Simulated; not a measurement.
**PtO (triplet): energies up the ladder**

Wanted for PtO (triplet): energies up the ladder. Spin multiplicity 3.

Computed with an electronic-structure code (the levels named in each step, unless a step's input says otherwise).

### 1 The system as given

Bond lengths: O1–Pt2 1.748 Å.

Coordinates:

```xyz
2

O     0.0000    0.0000    0.0000
Pt    0.0000    0.0000    1.7484
```

### 2 A rough first relaxation, PBE-D4/def2-SVP

Input file input.yaml:

```yaml
crystal:
  periodic: [false, false, false]
  atoms:
    - { symbol: O, position_ang: [0.0, 0.0, 0.0] }
    - { symbol: Pt, position_ang: [0.0, 0.0, 1.74837] }
magnetization:
  spin_polarized: true
  initial_magnetization: 2
basis:
  gaussian: { orbitals: def2-SVP }
hamiltonian:
  xc: pbe
  dispersion: d4
relax:
  f_tol: 0.03
  max_steps: 200
```

On the command line:

```
$ dft run input.yaml --threads 2 --pin off --max-ram 5120MiB --backend cpu --events-out ev --progress --plain --runs-dir out
```

After this run come: Relaxation, PBE0-D4/def2-TZVPP; Frequencies, PBE0-D4/def2-TZVPP; Single point, PBE-D4/def2-TZVPP; Single point, r2SCAN-D4/def2-TZVPP; Single point, B3LYP-D4/def2-TZVPP; Single point, wB97M-V/def2-TZVPP; Single point, B2PLYP/def2-TZVPP; Single point, LDA/def2-TZVPP; Single point, PBE0-D4/def2-SVP; Single point, PBE-D4/def2-SVP; The cation of multiplicity 2 at the same geometry, PBE0-D4/def2-TZVPP; The cation of multiplicity 2 at the same geometry, PBE-D4/def2-TZVPP; The cation of multiplicity 2 at the same geometry, r2SCAN-D4/def2-TZVPP; The cation of multiplicity 2 at the same geometry, B3LYP-D4/def2-TZVPP; The cation of multiplicity 2 at the same geometry, wB97M-V/def2-TZVPP; The cation of multiplicity 2 at the same geometry, B2PLYP/def2-TZVPP; The cation of multiplicity 4 at the same geometry, PBE0-D4/def2-TZVPP; The cation of multiplicity 4 at the same geometry, PBE-D4/def2-TZVPP; The cation of multiplicity 4 at the same geometry, r2SCAN-D4/def2-TZVPP; The cation of multiplicity 4 at the same geometry, B3LYP-D4/def2-TZVPP; The cation of multiplicity 4 at the same geometry, wB97M-V/def2-TZVPP; The cation of multiplicity 4 at the same geometry, B2PLYP/def2-TZVPP.

**Question.** What will these runs give? Wanted: O1–Pt2 at PBE0-D4/def2-TZVPP; frequencies at PBE0-D4/def2-TZVPP; vertical ionisation energy, B2PLYP/def2-TZVPP (for each run or level that gives them).

**Answer**, as computed:

| quantity | value |
| --- | --- |
| O1–Pt2 at PBE0-D4/def2-TZVPP | 1.715 Å |
| frequencies at PBE0-D4/def2-TZVPP | 888 cm⁻¹ |
| vertical ionisation energy, B2PLYP/def2-TZVPP | 10.215 eV |
| vertical ionisation energy, B2PLYP/def2-TZVPP | 9.898 eV |

**Reading.** Against the measured dipole moment of OPt, 2.77 D (Liu, Meijer, Perez-Rios, Phys. Chem. Chem. Phys. 22 (2020) 24191), the calculated 2.73 D is off by -1.4 %. That is PBE0-D4/def2-TZVPP. No mode is imaginary, so the geometry is a minimum. Measured frequency of OPt: 828 cm⁻¹ (molecule matrix; quoted in “Observation and Characterization of the Hg‐O Diatomic Molecule: A Matrix‐Isolation and Quantum‐Chemical Investigation”, 2022, pmc:10107950). This calculation gives 888 cm⁻¹ (+7.3 %). The calculated value is harmonic. For the vertical ionisation energy, PBE-D4/def2-TZVPP comes nearest to B2PLYP/def2-TZVPP (-0.05 eV) and wB97M-V/def2-TZVPP is farthest (-0.40 eV). For the vertical ionisation energy, r2SCAN-D4/def2-TZVPP comes nearest to B2PLYP/def2-TZVPP (-0.00 eV) and wB97M-V/def2-TZVPP is farthest (-0.41 eV). <S²> exceeds the pure value by up to 1.03: some mean fields break spin symmetry, which blurs their results. Heavy atoms carry effective core potentials in def2 sets, and spin-orbit coupling is left out.

**Sources of the measured values.**

Liu, Meijer, Perez-Rios, Phys. Chem. Chem. Phys. 22 (2020) 24191 reports, for the gas of OPt: dipole moment 2.77 D.

From “Observation and Characterization of the Hg‐O Diatomic Molecule: A Matrix‐Isolation and Quantum‐Chemical Investigation”, 2022, pmc:10107950, for molecules in a matrix of OPt: vibrational band 828 cm⁻¹.

Cost: 23 timed runs behind this (inputs of 2 atoms) took 3.3 s to 1.8 min of wall time each (median 13 s), on 2 threads of Intel Xeon at 2.5 GHz (Skylake/Cascade Lake). For example: PBE0-D4/def2-SVP single point, 3.3 s; PBE-D4/def2-SVP single point, 7.3 s; r2SCAN-D4/def2-TZVPP single point, 9.6 s; B2PLYP/def2-TZVPP single point, 11 s; PBE0-D4/def2-TZVPP relaxation, 18 s; PBE0-D4/def2-TZVPP vibrational analysis, 31 s. Each time covers all that its run computed. The hosts were shared, and the program was a development build.
